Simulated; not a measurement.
# K2H4Pt: structure types compared, part 3 of 4

Which of 2 starting structures gives the lowest energy for K2H4Pt? Each is relaxed alike.

DFT PBEsol, scalar-relativistic, plane waves, PAW.

### 4 The relaxation (candidate A)

input.yaml reads:

```yaml
crystal:
  lattice:
    - [5.5522541391, 0.0, 0.0]
    - [0.0, 5.5522541391, 0.0]
    - [0.0, 0.0, 8.0389941711]
  atoms:
    - { symbol: K, position: [0.0, 0.5, 0.25] }
    - { symbol: K, position: [0.0, 0.5, 0.75] }
    - { symbol: K, position: [0.5, 0.0, 0.25] }
    - { symbol: K, position: [0.5, 0.0, 0.75] }
    - { symbol: H, position: [0.2105428685, 0.2105428685, 0.0] }
    - { symbol: H, position: [0.2894571315, 0.7105428685, 0.5] }
    - { symbol: H, position: [0.7894571315, 0.7894571315, 0.0] }
    - { symbol: H, position: [0.7105428685, 0.2894571315, 0.5] }
    - { symbol: H, position: [0.0, 0.0, 0.205534621] }
    - { symbol: H, position: [0.5, 0.5, 0.705534621] }
    - { symbol: H, position: [0.5, 0.5, 0.294465379] }
    - { symbol: H, position: [0.0, 0.0, 0.794465379] }
    - { symbol: Pt, position: [0.0, 0.0, 0.0] }
    - { symbol: Pt, position: [0.5, 0.5, 0.5] }
basis:
  ecutwfc: 420
kpoints:
  mp_grid: { grid: [4, 4, 4] }
hamiltonian:
  xc: pbesol
scf:
  occupations: { method: gaussian, width: 0.02 }
output:
  forces: true
  stress: true
  eigenvalues: true
relax:
  adjacent_minimum: "off"
  f_tol: 0.01
  max_steps: 80
  cell: { stress_tol: 0.05 }
```

The run is started by

```bash
$ dft run input.yaml --threads 1 --pin off --max-ram 2560MiB --backend cpu --events-out ev --progress --plain --runs-dir out
```

Log:

```text
Warning: RAYON_NUM_THREADS=1 ignored (pool sized by the plan → 1); use --threads N
Engine: dft, aarch64-unknown-linux-gnu
Pseudopotentials: kind: paw
Pseudopotential: K, paw, valence charge 9, recommended cutoff 420 eV (normal), K.paw
Pseudopotential: H, paw, valence charge 1, recommended cutoff 420 eV (normal), H.paw
Pseudopotential: Pt, paw, valence charge 18, recommended cutoff 420 eV (normal), Pt.paw
Functional definition: PBEsol
  exchange = pbesol_x
  correlation = pbesol_c
Crystal: 14 atoms, lattice volume = 247.822 Å³
Basis set: ecut = 420 eV, 4871 PW (Γ), exchange–correlation on 80×80×108 points (8 copies of the dense FFT grid, shifted against one another)
Bands: 54, of which v1, the nominal top of the filled ones, is band 40 counted from 1 (39 counted from 0)
Symmetry: 16 space group operations
Space group: P42/mnm (ITA 136), of the structure as read, at distance tolerance 6.3e-5 Å
k-points: 18 of 64
Non-local potential: K, projectors of the file, l = 0: 3, l = 1: 2, l = 2: 2
Non-local potential: H, projectors of the file, l = 0: 2, l = 1: 1
Non-local potential: Pt, projectors of the file, l = 0: 3, l = 1: 2, l = 2: 2, l = 3: 1
PAW form: soft (Blöchl's): semilocal exchange-correlation on the pseudo side does not see the compensation charge
PAW frozen core: K, regenerated for the run's functional, and the local potential with it (the file was generated under x = pbe(κ = 0.804, μ = 0.2195149727645171), c = pbe(β = 0.06672455060314922))
PAW frozen core: Pt, regenerated for the run's functional, and the local potential with it (the file was generated under x = pbe(κ = 0.804, μ = 0.2195149727645171), c = pbe(β = 0.06672455060314922))
PAW one-centre angular grid: K, 110 points (default); XC on 64 Gauss nodes
PAW one-centre angular grid: H, 110 points (default); XC on 64 Gauss nodes
PAW one-centre angular grid: Pt, 590 points (default); XC on 64 Gauss nodes
Initial density: superposition of atomic densities (neutral atoms: chi_scale 0, normalization atom), corrected by the library's trained network
Initial wavefunctions: pseudopotential atomic-orbital guess
Functional: x = pbesol(κ = 0.804, μ = 0.12345679012345678), c = pbesol(β = 0.046)
SCF iter   1: F=—  HF=-30962.558072 eV  |F-HF|=—  |Δ(HF+E_count)|=         —  Δρ=5.04e-3  dr2=4.30e-2  ethr=1.77e-3  ⟨swp⟩=8.3  Hψ=4501  notcnv=0  defer=34
preconditioner: auto → Resta (q_TF=auto, 2.260 Å⁻¹)  ε∞=3.0  [insulator: Δε(μ)=3.348 eV  Ē_g=12.410 eV  σ=0.020 eV  W_gap=1.00  n_scr=44 (ndim 8)  ℏωp=17.7 eV  f_vac=0.154  D(μ)=0.00/eV (n_scr^D=0)  ε∞_Penn≈3.0]
SCF iter   2: F=—  HF=-30962.548265 eV  |F-HF|=—  |Δ(HF+E_count)|=   9.81e-3  Δρ=2.32e-3  dr2=1.03e-2  ethr=5.37e-5  ⟨swp⟩=2.1  Hψ=1365  notcnv=0  defer=163
SCF iter   3: F=—  HF=-30962.545965 eV  |F-HF|=—  |Δ(HF+E_count)|=   2.30e-3  Δρ=3.66e-4  dr2=4.03e-4  ethr=1.29e-5  ⟨swp⟩=2.0  Hψ=1186  notcnv=0  defer=163
SCF iter   4: F=—  HF=-30962.546043 eV  |F-HF|=—  |Δ(HF+E_count)|=   7.87e-5  Δρ=1.63e-4  dr2=1.03e-4  ethr=5.04e-7  ⟨swp⟩=2.0  Hψ=1097  notcnv=0  defer=163
SCF iter   5: F=—  HF=-30962.546109 eV  |F-HF|=—  |Δ(HF+E_count)|=   6.52e-5  Δρ=7.57e-5  dr2=2.55e-5  ethr=1.29e-7  ⟨swp⟩=2.0  Hψ=1063  notcnv=0  defer=163
SCF iter   6: F=—  HF=-30962.546146 eV  |F-HF|=—  |Δ(HF+E_count)|=   3.79e-5  Δρ=2.09e-5  dr2=2.09e-6  ethr=3.19e-8  ⟨swp⟩=2.0  Hψ=1097  notcnv=0  defer=163
SCF iter   7: F=-30962.546149 eV  HF=-30962.546149 eV  |F-HF|=1.02e-7  |Δ(HF+E_count)|=   2.33e-6  Δρ=2.69e-6  dr2=3.70e-8  ethr=1.25e-10  ⟨swp⟩=11.8  Hψ=5444  notcnv=0
SCF 1 converged in 7 iterations: F = -30962.546149 eV  dr2 = 3.70e-8
relax step   1: F+E_penalty+E_count = -30962.54614885 eV  Δ(F+E_penalty+E_count) = +0.000e0 eV  max|allowed force component| = 2.234e-2 eV/Å  Δτ_max = 0.0000 Å  P = -0.056 GPa  Ω = 247.822 Å³  (7 SCF iters, dr2 threshold 1.00e-7 eV, accepted)
Crystal: 14 atoms, lattice volume = 247.879 Å³
Initial density: handed on by an earlier stage of this run
Initial wavefunctions: those handed on with the density
iter 1 solved again at ethr=1.02e-7 eV; its pass at ethr=3.10e-3 eV (dr2=8.19e-5 eV) is discarded
SCF iter   1: F=—  HF=-30962.546254 eV  |F-HF|=—  |Δ(HF+E_count)|=         —  Δρ=1.70e-4  dr2=8.42e-5  ethr=1.02e-7  ⟨swp⟩=3.0  Hψ=3607  notcnv=0
preconditioner: auto → Resta (q_TF=auto, 2.260 Å⁻¹)  ε∞=3.0  [insulator: Δε(μ)=3.348 eV  Ē_g=12.418 eV  σ=0.020 eV  W_gap=1.00  n_scr=44 (ndim 8)  ℏωp=17.6 eV  f_vac=0.146  D(μ)=0.00/eV (n_scr^D=0)  ε∞_Penn≈3.0]
SCF iter   2: F=—  HF=-30962.546262 eV  |F-HF|=—  |Δ(HF+E_count)|=   8.41e-6  Δρ=8.49e-5  dr2=1.07e-5  ethr=1.02e-7  ⟨swp⟩=2.0  Hψ=1255  notcnv=0
SCF iter   3: F=—  HF=-30962.546244 eV  |F-HF|=—  |Δ(HF+E_count)|=   1.88e-5  Δρ=3.57e-5  dr2=2.63e-6  ethr=1.34e-8  ⟨swp⟩=2.0  Hψ=1634  notcnv=0
SCF iter   4: F=-30962.546243 eV  HF=-30962.546243 eV  |F-HF|=1.05e-8  |Δ(HF+E_count)|=   6.07e-7  Δρ=3.60e-6  dr2=1.72e-8  ethr=3.90e-11  ⟨swp⟩=5.0  Hψ=4063  notcnv=0
SCF 2 converged in 4 iterations: F = -30962.546243 eV  dr2 = 1.72e-8
relax step   2: F+E_penalty+E_count = -30962.54624295 eV  Δ(F+E_penalty+E_count) = -9.410e-5 eV  max|allowed force component| = 7.401e-3 eV/Å  Δτ_max = 0.0022 Å  P = +0.018 GPa  Ω = 247.879 Å³  energy of the carried Pulay correction = -2.386e-5 eV  (4 SCF iters, dr2 threshold 3.12e-8 eV, accepted)
Initial wavefunctions: pseudopotential atomic-orbital guess (no wavefunctions were taken with the density)
iter 1 solved again at ethr=1.06e-7 eV; its pass at ethr=3.10e-3 eV (dr2=8.49e-5 eV) is discarded
SCF iter   1: F=—  HF=-30962.546284 eV  |F-HF|=—  |Δ(HF+E_count)|=         —  Δρ=3.74e-6  dr2=1.79e-8  ethr=1.06e-7  ⟨swp⟩=6.2  Hψ=7830  notcnv=0  defer=5
eigensolver tolerance schedule: the retry pair's looser diagonalisation over-reported the residual by 4746.17 of it (diagonalisation noise at 0.19 of the residual, at the tolerance the schedule requests for it); recorded, not acted on — ethr = c·dr2/N_el stays at c = 1.0e-1
preconditioner: auto → Resta (q_TF=auto, 2.260 Å⁻¹)  ε∞=3.0  [insulator: Δε(μ)=3.345 eV  Ē_g=12.418 eV  σ=0.020 eV  W_gap=1.00  n_scr=44 (ndim 8)  ℏωp=17.6 eV  f_vac=0.146  D(μ)=0.00/eV (n_scr^D=0)  ε∞_Penn≈3.0]
SCF iter   2: F=—  HF=-30962.546294 eV  |F-HF|=—  |Δ(HF+E_count)|=   1.01e-5  Δρ=2.16e-6  dr2=7.36e-9  ethr=2.23e-11  ⟨swp⟩=3.2  Hψ=2121  notcnv=0  defer=2
SCF iter   3: F=—  HF=-30962.546294 eV  |F-HF|=—  |Δ(HF+E_count)|=   6.78e-9  Δρ=9.12e-7  dr2=2.58e-9  ethr=9.20e-12  ⟨swp⟩=2.0  Hψ=1240  notcnv=0  defer=2
SCF iter   4: F=—  HF=-30962.546294 eV  |F-HF|=—  |Δ(HF+E_count)|=   2.73e-9  Δρ=3.17e-7  dr2=2.22e-10  ethr=3.22e-12  ⟨swp⟩=2.0  Hψ=1240  notcnv=0  defer=2
SCF iter   5: F=-30962.546294 eV  HF=-30962.546294 eV  |F-HF|=1.02e-10  |Δ(HF+E_count)|=  3.42e-10  Δρ=1.48e-7  dr2=7.78e-11  ethr=1.00e-12  ⟨swp⟩=7.3  Hψ=3435  notcnv=0
SCF 3 converged in 5 iterations: F = -30962.546294 eV  dr2 = 7.78e-11
relax step   3: F+E_penalty+E_count = -30962.54629386 eV  Δ(F+E_penalty+E_count) = -5.091e-5 eV  max|allowed force component| = 7.368e-3 eV/Å  Δτ_max = 0.0000 Å  P = +0.018 GPa  Ω = 247.879 Å³  stress off target by 2.49e-2 GPa  SCF on the basis re-selected at this cell (its energy is not comparable with the rows above)  (5 SCF iters)
basis re-selected at this cell: Δ(F+E_penalty+E_count) = -5.091e-5 eV, ΔP = +0.000 GPa vs the last step (what re-selecting the basis moved, of the pressure what is left beyond the Pulay correction that the steps carried, after the strain that the cell walked since its last selection, with what the two solves' SCF thresholds leave and, on support functions, any second-order correction that the steps lacked; it is no measure of the basis error at this ecutwfc). This SCF's stress stands 2.49e-2 GPa from its target on what of the cell is left free (relax.cell.stress_tol is 5.00e-2 GPa) and its largest allowed force component is 7.37e-3 eV/Å (relax.f_tol is 1.00e-2 eV/Å): within both
SCF converged after 5 iterations
Free energy (F): -30962.546294 eV
Harris-Foulkes:  -30962.546294 eV  (|F-HF|=1.02e-10)
Internal energy: -30962.546294 eV  (E = F + TS)
E sigma→0 (E₀):  -30962.546294 eV
Fermi energy:    4.309199 eV
--- Per-component energies (eV) ---
  E_band       = -1330.678126
  E_kinetic    = 2401.741646
  E_local      = -9148.739538  (includes V_loc(G=0)·N_el)
  E_nonlocal   = 467.093354
  E_hartree    = 3503.889247
  E_xc         = -1126.755306
  E_vxc        = -1353.332949  (∫ρ·V_xc dr)
  E_paw        = -21683.262059  (= ΣΔE_a)
  E_vpaw       = -705.210794  (= ΣTr[D̂ρ^β])
  E_aug_tail   = -0.008969  (compensation charges beyond the density's cutoff)
  E_ewald      = -5377.510172
  E_core_change = 1.005503  (= ΣΔE_core)
  E_smearing   = -0.000000  (= −TS)
  E_closure    = 0.000000  (closes the sum)
  Σ components = -30962.546294   (vs F -30962.546294, Δ=0.00e0)
--- Forces (eV/Å), atoms counted from 1 ---
  atom   1  K      0.00000000     0.00000000     0.00000000
  atom   2  K     -0.00000000     0.00000000    -0.00000000
  atom   3  K     -0.00000000     0.00000000     0.00000000
  atom   4  K      0.00000000     0.00000000     0.00000000
  atom   5  H      0.00477835     0.00477835     0.00000000
  atom   6  H     -0.00477835     0.00477835     0.00000000
  atom   7  H     -0.00477835    -0.00477835     0.00000000
  atom   8  H      0.00477835    -0.00477835     0.00000000
  atom   9  H      0.00000000     0.00000000     0.00736832
  atom  10  H      0.00000000     0.00000000     0.00736832
  atom  11  H      0.00000000     0.00000000    -0.00736832
  atom  12  H      0.00000000     0.00000000    -0.00736832
  atom  13  Pt    -0.00000000     0.00000000     0.00000000
  atom  14  Pt     0.00000000    -0.00000000     0.00000000
  max |Σ_I F_I| component: 2.60e-18 eV/Å
--- Stress (GPa, compression-positive) ---
        0.014890       0.000000       0.000000
        0.000000       0.014890       0.000000
        0.000000       0.000000       0.024875
  P = ⅓ Tr σ = 0.0182 GPa (0.182 kbar)
--- Band table (eV; the first three rows and the last of 18) ---
  k-point 0: bands = ["-93.3657", "-93.3657", "-47.7505", "-47.7504", "-47.7493", "-47.7493", "-47.1896", "-47.1896", "-25.5520", "-25.5399", "-25.5218", "-25.5111", "-9.2986", "-9.2331", "-9.2331", "-9.2057", "-9.2057", "-9.2011", "-9.0736", "-9.0336", "-9.0336", "-9.0297", "-9.0194", "-9.0194", "-2.3574", "-1.7997", "-1.4869", "-1.3757", "1.2756", "1.8852", "1.9121", "1.9121", "2.0162", "2.0162", "2.1608", "2.3095", "2.3183", "2.3183", "2.3368", "2.5785", "6.2339", "7.3695", "7.3695", "7.9511", "8.3814", "9.1574", "9.2548", "9.5646", "10.6749", "10.6749", "11.1734", "11.5072", "11.5072", "11.6060"]
  k-point 1: bands = ["-93.3657", "-93.3657", "-47.7505", "-47.7504", "-47.7493", "-47.7493", "-47.1896", "-47.1896", "-25.5502", "-25.5416", "-25.5202", "-25.5126", "-9.2668", "-9.2296", "-9.2296", "-9.2093", "-9.2093", "-9.1765", "-9.1078", "-9.0553", "-9.0316", "-9.0316", "-9.0215", "-9.0215", "-2.2790", "-1.8836", "-1.4717", "-1.3914", "1.3203", "1.7212", "1.9119", "1.9119", "2.0172", "2.0172", "2.1845", "2.2896", "2.3182", "2.3182", "2.4328", "2.5769", "6.5080", "7.3742", "7.3742", "8.0145", "8.3294", "9.3032", "9.3895", "9.5414", "10.5559", "10.8011", "10.8011", "11.0598", "11.4735", "11.4735"]
  k-point 2: bands = ["-93.3657", "-93.3657", "-47.7504", "-47.7504", "-47.7493", "-47.7493", "-47.1896", "-47.1896", "-25.5459", "-25.5459", "-25.5164", "-25.5164", "-9.2238", "-9.2238", "-9.2151", "-9.2151", "-9.1885", "-9.1885", "-9.1164", "-9.1164", "-9.0269", "-9.0269", "-9.0261", "-9.0261", "-2.0848", "-2.0848", "-1.4311", "-1.4311", "1.4747", "1.4747", "1.9118", "1.9118", "2.0182", "2.0182", "2.2390", "2.2390", "2.3182", "2.3182", "2.5386", "2.5386", "7.2179", "7.2179", "7.3789", "7.3789", "9.3247", "9.3247", "9.4288", "9.4288", "10.0626", "10.0626", "11.1176", "11.1176", "11.2068", "11.2068"]
  k-point 17: bands = ["-93.3657", "-93.3657", "-47.7505", "-47.7505", "-47.7493", "-47.7493", "-47.1896", "-47.1896", "-25.5308", "-25.5308", "-25.5306", "-25.5306", "-9.2963", "-9.2963", "-9.2668", "-9.2668", "-9.1497", "-9.1497", "-9.1412", "-9.1412", "-9.0065", "-9.0065", "-9.0018", "-9.0018", "-1.7868", "-1.7868", "-1.3832", "-1.3832", "1.6343", "1.6343", "1.8290", "1.8290", "2.0256", "2.0256", "2.3097", "2.3097", "2.3320", "2.3320", "2.6366", "2.6366", "5.9972", "5.9972", "7.1106", "7.1106", "8.5476", "8.5476", "9.4975", "9.4975", "9.6120", "9.6120", "10.8578", "10.8578", "11.0286", "11.0286"]
--- Relaxed structure (2 steps of the walk, 2 accepted, 1 SCFs on fresh bases) ---
  F+E_penalty+E_count = -30962.54629386 eV   max|allowed force component| = 7.368e-3 eV/Å   (the final SCF, on the basis selected at the relaxed cell)
  cell:  # Å, volume = 247.8790 Å³
    - [5.55360863504431, 1.0640034689925618e-35, 0.0]
    - [1.0640034689925618e-35, 5.55360863504431, 0.0]
    - [0.0, 0.0, 8.036913038396916]
  atoms:
    - { symbol: K, position: [-2.789606180849162e-21, 0.5, 0.24999999999999997] }
    - { symbol: K, position: [-2.789606180849162e-21, 0.5, 0.7499999999999999] }
    - { symbol: K, position: [0.5, 5.579212361698291e-21, 0.24999999999999997] }
    - { symbol: K, position: [0.5, 5.579212361698291e-21, 0.7499999999999999] }
    - { symbol: H, position: [0.21025806593322355, 0.21025806593322355, 1.926684126698313e-21] }
    - { symbol: H, position: [0.28974193406677645, 0.7102580659332236, 0.49999999999999994] }
    - { symbol: H, position: [0.7897419340667764, 0.7897419340667764, 1.926684126698313e-21] }
    - { symbol: H, position: [0.7102580659332236, 0.28974193406677645, 0.49999999999999994] }
    - { symbol: H, position: [-2.7896061808491705e-21, 5.579212361698321e-21, 0.20535358134894047] }
    - { symbol: H, position: [0.5, 0.5, 0.7053535813489403] }
    - { symbol: H, position: [0.5, 0.5, 0.2946464186510595] }
    - { symbol: H, position: [-2.7896061808491705e-21, 5.579212361698373e-21, 0.7946464186510594] }
    - { symbol: Pt, position: [-2.7896061808491446e-21, 5.5792123616983854e-21, 1.926684126698313e-21] }
    - { symbol: Pt, position: [0.5, 0.5, 0.49999999999999994] }
```

Run time: 50 s. Hardware: 1 thread of Arm Neoverse V1, shared host; peak memory 0.54 GiB.

Step by step:

```csv
step,energy from step 1 (eV/cell),largest force component (eV/Å),pressure (GPa),volume (Å³)
1,0.0000,0.0223,-0.06,247.82
2,-0.0001,0.0074,0.02,247.88
3,-0.0001,0.0074,0.02,247.88
```

Step 1 is the start. Step 3 repeats the geometry before it on a plane-wave basis chosen anew for that cell, so its energy need not be comparable with the rows above.

|  | before | after | change |
| --- | --- | --- | --- |
| a (Å) | 5.552 | 5.554 | 0.0 % |
| b (Å) | 5.552 | 5.554 | 0.0 % |
| c (Å) | 8.039 | 8.037 | 0.0 % |
| volume (Å³/atom) | 17.70 | 17.71 | 0.0 % |
| shortest distance (Å) | 1.652 | 1.650 | -0.1 % |
| space group (0.01 Å) | P4_2/mnm | P4_2/mnm | same |

The run keeps the 16 symmetry operations of the start, so it could not have lowered the symmetry.

### 5 Candidate B: structure listed in a database for this formula (I4/mmm, No. 139)

Symmetry: I4/mmm, No. 139, tetragonal system. Conventional cell: a = 5.749 Å, b = 5.749 Å, c = 7.722 Å, α = 90.00°, β = 90.00°, γ = 90.00°. K (site symmetry -4m2) is surrounded by 8 H at 2.83 Å. H (site symmetry m2m) is surrounded by 1 Pt at 1.65 Å. Around Pt (site symmetry 4/mmm) lie 4 H at 1.65 Å.

```cif
data_structure
_symmetry_space_group_name_H-M 'I4/mmm'
_symmetry_Int_Tables_number 139
_cell_length_a 5.7491
_cell_length_b 5.7491
_cell_length_c 7.7224
_cell_angle_alpha 90.000
_cell_angle_beta 90.000
_cell_angle_gamma 90.000
_cell_volume 255.24
loop_
_atom_site_label
_atom_site_type_symbol
_atom_site_symmetry_multiplicity
_atom_site_Wyckoff_symbol
_atom_site_fract_x
_atom_site_fract_y
_atom_site_fract_z
_atom_site_occupancy
K1 K 4 d 0.50000 0.00000 0.25000 1
H1 H 8 h 0.29721 0.70279 0.50000 1
Pt1 Pt 2 a 0.00000 0.00000 0.00000 1
```

### 6 Quick check of gap, pressure and forces (candidate B)

input.yaml reads:

```yaml
crystal:
  lattice:
    - [-2.87456018, 2.87456018, 3.86118883]
    - [2.87456018, -2.87456018, 3.86118883]
    - [2.87456018, 2.87456018, -3.86118883]
  atoms:
    - { symbol: K, position: [0.25, 0.75, 0.5] }
    - { symbol: K, position: [0.75, 0.25, 0.5] }
    - { symbol: H, position: [0.20278805, 0.79721195, 0.0] }
    - { symbol: H, position: [0.20278805, 0.20278805, 0.4055761] }
    - { symbol: H, position: [0.79721195, 0.20278805, 0.0] }
    - { symbol: H, position: [0.79721195, 0.79721195, 0.5944239] }
    - { symbol: Pt, position: [0.0, 0.0, 0.0] }
basis:
  ecutwfc: 420
kpoints:
  mp_grid: { grid: [4, 4, 4] }
hamiltonian:
  xc: pbesol
scf:
  occupations: { method: gaussian, width: 0.1 }
  lower_state_search: "off"
output:
  forces: true
  stress: true
  eigenvalues: true
```

The run is started by

```bash
$ dft run input.yaml --threads 1 --pin off --max-ram 2560MiB --backend cpu --events-out ev --progress --plain --runs-dir out
```

Log, shortened:

```text
Warning: RAYON_NUM_THREADS=1 ignored (pool sized by the plan → 1); use --threads N
[...]
[... 5 set-up lines as earlier in the session ...]
[...]
Crystal: 7 atoms, lattice volume = 127.621 Å³
[...]
  atom   4  H      0.03536695     0.03536695     0.00000000
  atom   5  H      0.03536695    -0.03536695    -0.00000000
  atom   6  H     -0.03536695    -0.03536695     0.00000000
  atom   7  Pt    -0.00000000     0.00000000     0.00000000
[...]
--- Stress (GPa, compression-positive) ---
       -0.142778       0.000000       0.000000
        0.000000      -0.142778      -0.000000
        0.000000      -0.000000      -0.350816
  P = ⅓ Tr σ = -0.2121 GPa (-2.121 kbar)
--- Band table (eV; the first three rows and the last of 13) ---
[... band rows left out ...]
[...]
```

Run time: 3.8 s. Hardware: 1 thread of Arm Neoverse V1, shared host; peak memory 0.36 GiB.

From the probe: pressure -0.2 GPa, largest force 0.05 eV/Å, gap on this mesh 2.59 eV. The gap decides the next run's mesh: 6×6×6 points and a smearing of 0.02 eV.

(Part 3 of 4 ends here.)
